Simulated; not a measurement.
# TiH3 (doublet): the correlation ladder at distance Ti1–H3 = 1.592 Å, def2-SVP, part 2 of 2

Gaussian basis; def2-SVP, core rule «outside noble gas», up to 9 orbitals frozen. The steps go on from the part before.

**11. CASSCF and MRCISD+Q, 3 electrons in 3 orbitals**

in.yaml

```yaml
crystal:
  periodic: [false, false, false]
  atoms:
    - {symbol: Ti, position_ang: [-0.001398, 0.002377, -0.000007]}
    - {symbol: H, position_ang: [1.729772, 0.016068, 0.006459]}
    - {symbol: H, position_ang: [-0.808266, 1.374751, -0.004176]}
    - {symbol: H, position_ang: [-0.855131, -1.503715, -0.001941]}
basis:
  gaussian: {orbitals: def2-SVP}
magnetization: {spin_polarized: false, initial_magnetization: 1}
correlation: {method: fic_mrcisd_q, electrons: outside_noble_gas, active_space: {window: {electrons: 3, orbitals: 3}}}
```

Run with:

```bash
> dft run in.yaml --threads 1 --pin off --events-out ev --progress --plain --max-ram 2880MiB --backend cpu
```

The log of the run, shortened:

```text
Functional definition: HF
  name "HF"
  cite "Fock, Z. Phys. 61, 126 (1930) doi:10.1007/BF01340294"
  parent pbe
[...]
510 factors; integrals over basis functions are off by at most 1.3e-3 eV
[...]
mean field -23128.34876046 eV, -849.9511399890 hartree, gradient 2.0e-6 eV, S^2 0.750000; 18 other end points of the search recorded, 0 dependent functions left out
reference -23128.34876046 eV, -849.9511399890 hartree; 13, 12 occupied and 33, 34 virtual orbitals, 510 factors
state -23128.81336164 eV, -849.9682137675 hartree
contracted CI cycle   1: correlation 0.00000000 eV, 0.0000000000 hartree, residual 1.23e1 eV
contracted CI cycle   2: correlation -2.55167877 eV, -0.0937724651 hartree, residual 2.42e0 eV
contracted CI cycle   3: correlation -2.70170068 eV, -0.0992856688 hartree, residual 1.03e0 eV
[...]
contracted CI cycle   6: correlation -2.75099055 eV, -0.1010970382 hartree, residual 8.25e-2 eV
contracted CI cycle   7: correlation -2.75118651 eV, -0.1011042394 hartree, residual 4.08e-2 eV
contracted CI cycle   8: correlation -2.75124189 eV, -0.1011062747 hartree, residual 2.60e-2 eV
contracted CI cycle   9: correlation -2.75126205 eV, -0.1011070156 hartree, residual 1.45e-2 eV
contracted CI cycle  10: correlation -2.75126723 eV, -0.1011072058 hartree, residual 7.44e-3 eV
contracted CI cycle  11: correlation -2.75126872 eV, -0.1011072607 hartree, residual 3.79e-3 eV
contracted CI cycle  12: correlation -2.75126915 eV, -0.1011072763 hartree, residual 2.10e-3 eV
contracted CI cycle  13: correlation -2.75126926 eV, -0.1011072803 hartree, residual 1.10e-3 eV
state -23128.80140557 eV, -849.9677743899 hartree; corrected -23131.77338726 eV, -850.0769927026 hartree
state -23128.81336164 eV, -849.9682137675 hartree; corrected -23131.77743902 eV, -850.0771416020 hartree
Total energy: -23131.77743902 eV, -850.0771416020 hartree
```

Wall time 4.1 s (1 thread of AMD EPYC 7R13, shared host).

From the report: 9 determinants; active occupations 1.97, 1.00, 0.03.

**12. CASSCF and NEVPT2, 3 electrons in 3 orbitals**

Edit in.yaml of step 11 so:

```diff
@@ -10,2 +10,2 @@
 magnetization: {spin_polarized: false, initial_magnetization: 1}
-correlation: {method: fic_mrcisd_q, electrons: outside_noble_gas, active_space: {window: {electrons: 3, orbitals: 3}}}
+correlation: {method: sc_nevpt2, electrons: outside_noble_gas, active_space: {window: {electrons: 3, orbitals: 3}}}
```

Same command.

The log of the run, shortened:

```text
Functional definition: HF
  name "HF"
  cite "Fock, Z. Phys. 61, 126 (1930) doi:10.1007/BF01340294"
  parent pbe
[...]
510 factors; integrals over basis functions are off by at most 1.3e-3 eV
[...]
mean field -23128.34876046 eV, -849.9511399890 hartree, gradient 2.0e-6 eV, S^2 0.750000; 18 other end points of the search recorded, 0 dependent functions left out
reference -23128.34876046 eV, -849.9511399890 hartree; 13, 12 occupied and 33, 34 virtual orbitals, 510 factors
state -23128.81336164 eV, -849.9682137675 hartree
state -23128.81336164 eV, -849.9682137675 hartree; corrected -23130.89584021 eV, -850.0447434434 hartree
state -23128.80140557 eV, -849.9677743899 hartree
state -23128.80140557 eV, -849.9677743899 hartree; corrected -23130.90523426 eV, -850.0450886682 hartree
state -23128.80140557 eV, -849.9677743899 hartree; corrected -23130.90523426 eV, -850.0450886682 hartree
the orbitals are reached from a further start. From the first start the search ends at -23128.81305006 eV, -849.9682023171 hartree
WARN: the results are in doubt because another end's mean lies 0.012 eV lower, and its corrected mean 0.009 eV higher
Total energy: -23130.90523426 eV, -850.0450886682 hartree
In doubt: another end's mean lies 0.012 eV lower, and its corrected mean 0.009 eV higher
```

Run time: 4.4 s. Hardware: 1 thread of AMD EPYC 7R13, shared host.

From the report: 9 determinants; active occupations 1.97, 1.00, 0.03. Mind the lines of doubt at the end of the log.

**13. Full CI**

Edit in.yaml of step 12 so:

```diff
@@ -10,2 +10,2 @@
 magnetization: {spin_polarized: false, initial_magnetization: 1}
-correlation: {method: sc_nevpt2, electrons: outside_noble_gas, active_space: {window: {electrons: 3, orbitals: 3}}}
+correlation: {method: fci, electrons: outside_noble_gas}
```

Run with:

```bash
> dft run in.yaml --threads 2 --pin off --events-out ev --progress --plain --max-ram 34560MiB --backend cuda --devices 0, --max-vram 37GiB
```

The log of the run, shortened:

```text
Functional definition: HF
  name "HF"
  cite "Fock, Z. Phys. 61, 126 (1930) doi:10.1007/BF01340294"
  parent pbe
[...]
902 factors; integrals over basis functions are off by at most 1.1e-7 eV
[...]
mean field -23128.34878356 eV, -849.9511408381 hartree, gradient 2.6e-6 eV, S^2 0.750000; 15 other end points of the search recorded, 0 dependent functions left out
[...]
determinant -23128.34878356 eV, -849.9511408381 hartree, with singles and doubles -23131.63858803 eV, -850.0720389222 hartree
determinant -23128.27636003 eV, -849.9484793222 hartree, with singles and doubles -23131.48535603 eV, -850.0664077501 hartree
determinant -23128.27440955 eV, -849.9484076437 hartree, with singles and doubles -23131.47379323 eV, -850.0659828253 hartree
determinant -23128.34878356 eV, -849.9511408381 hartree, with singles and doubles -23131.64103560 eV, -850.0721288687 hartree
determinant -23128.27636003 eV, -849.9484793222 hartree, with singles and doubles -23131.48421817 eV, -850.0663659346 hartree
determinant -23128.27440955 eV, -849.9484076437 hartree, with singles and doubles -23131.47446850 eV, -850.0660076409 hartree
9 core orbitals not correlated: weight in the atoms' cores, before any rotation towards them, 0.999 or more for the frozen orbitals, at most 0.000 for the correlated occupied ones
reference -23128.34878356 eV, -849.9511408381 hartree; 4, 3 occupied and 33, 34 virtual orbitals, 902 factors
state -23131.79075431 eV, -850.0776309300 hartree
Total energy: -23131.79075431 eV, -850.0776309300 hartree
```

Run time: 29 s. Hardware: 1 × H100 (card shared with other runs) with 2 threads of AMD EPYC 7R13, shared host; peak host memory 1.1 GiB.

From the report: 128,313,576 determinants, symmetry A1.

**14. How many determinants matter**

Natural occupations of the FCI state about the gap (report; correlated orbitals 1 to 10): 1.953, 1.930, 1.929, 0.984, 0.047, 0.047, 0.033, 0.009, 0.008, 0.008. The count of effectively unpaired electrons, Σ n²(2 − n)², is 1.07; a single determinant of this spin has 1.

**15. Misses and costs**

The yardstick is full CI for this spin, exact in this basis with these frozen cores. Rows without a time are mean-field rows or come out of runs for another level: lower rungs of the coupled-cluster runs, CASSCF and MRCISD of the multireference runs, or the Hartree-Fock search. The times of RCCSD(T), UCCSD(T) include forces.

Differences are taken before rounding.

```
       method  energy from the lowest ROHF (meV)  from FCI (meV)        time
          ROHF                               0.0         +3442.0            
          UHF                             -81.2         +3360.8            
         RMP2                           -2486.7          +955.3            
         UMP2                           -2529.8          +912.2            
         CISD                           -3134.2          +307.8       2.6 s
        RCCSD                           -3292.9          +149.1            
        UCCSD                           -3321.7          +120.3            
     RCCSD(T)                           -3404.1           +37.9       9.5 s
     UCCSD(T)                           -3430.9           +11.1        10 s
       RCCSDT                           -3443.7            -1.7            
       UCCSDT                           -3472.1           -30.1            
       CISDTQ                           -3431.2           +10.8   6 s (GPU)
    RCCSDT(Q)                           -3443.7            -1.7        20 s
    UCCSDT(Q)                           -3476.0           -34.0        21 s
      RCCSDTQ                           -3444.0            -2.1  19 s (GPU)
      UCCSDTQ                           -3472.6           -30.6  19 s (GPU)
  CASSCF pair                            -464.6         +2977.4            
  MRCISD pair                           -3204.5          +237.5            
MRCISD+Q pair                           -3428.7           +13.3       4.1 s
          FCI                           -3442.0               0  29 s (GPU)
```

Some runs used a GPU and others CPU threads alone; cost is compared among the CPU runs only.

Among the levels timed on like hardware, those that no quicker one beats, quickest first: CISD (2.6 s, +307.8 meV); MRCISD+Q pair (4.1 s, +13.3 meV); UCCSD(T) (10 s, +11.1 meV); RCCSDT(Q) (20 s, -1.7 meV).

Not comparable, so not listed: CASSCF and NEVPT2, 3 electrons in 3 orbitals (they don't share determinant, frozen orbitals or solution with the rows shown, or repeat one).

**16. Summary of results**

This closing draws on all 2 parts.

```
                         quantity                                                                                              value
          FCI from the ROHF energy                                                                                         -3.4420 eV
                    RMP2 from FCI                                                                                         +955.3 meV
                    UMP2 from FCI                                                                                         +912.2 meV
                   RCCSD from FCI                                                                                         +149.1 meV
                RCCSD(T) from FCI                                                                                          +37.9 meV
                UCCSD(T) from FCI                                                                                          +11.1 meV
               RCCSDT(Q) from FCI                                                                                           -1.7 meV
               UCCSDT(Q) from FCI                                                                                          -34.0 meV
           MRCISD+Q pair from FCI                                                                                          +13.3 meV
levels within 1 kcal/mol (43 meV)  RCCSD(T), UCCSD(T), RCCSDT, UCCSDT, CISDTQ, RCCSDT(Q), UCCSDT(Q), RCCSDTQ, UCCSDTQ, MRCISD+Q pair
                    T1 diagnostic                                                                                              0.044
   effectively unpaired electrons                                                                                               1.07
```

What this shows: RCCSD(T) misses by +37.9 meV, 1.1 % of the correlation energy. CCSD(T) misses by +37.9 meV on the restricted determinant and by +11.1 meV on the unrestricted one; the two need not hold the same state or core. UCCSDT, UCCSDT(Q), RCCSDTQ, UCCSDTQ fall below full CI: unrestricted runs freeze a spin-polarised core, another one than full CI's, and coupled cluster isn't variational. The occupations are near whole numbers, but T1 = 0.044 shows that the orbitals relax strongly. These misses are within one basis, not against nature; the frozen cores of restricted and unrestricted runs differ, which can shift their rows.

Levels on UHF freeze UHF's core orbitals, full CI those of ROHF, so the U rows can settle a little off it for that reason alone.

With open shells the CI space here admits some higher excitations, so it is larger than plain CISD.

RCCSDT(Q) reaches 1.7 meV from the reference in 20 s; the quickest level in the cost chart, CISD, takes 2.6 s and misses by 307.8 meV.
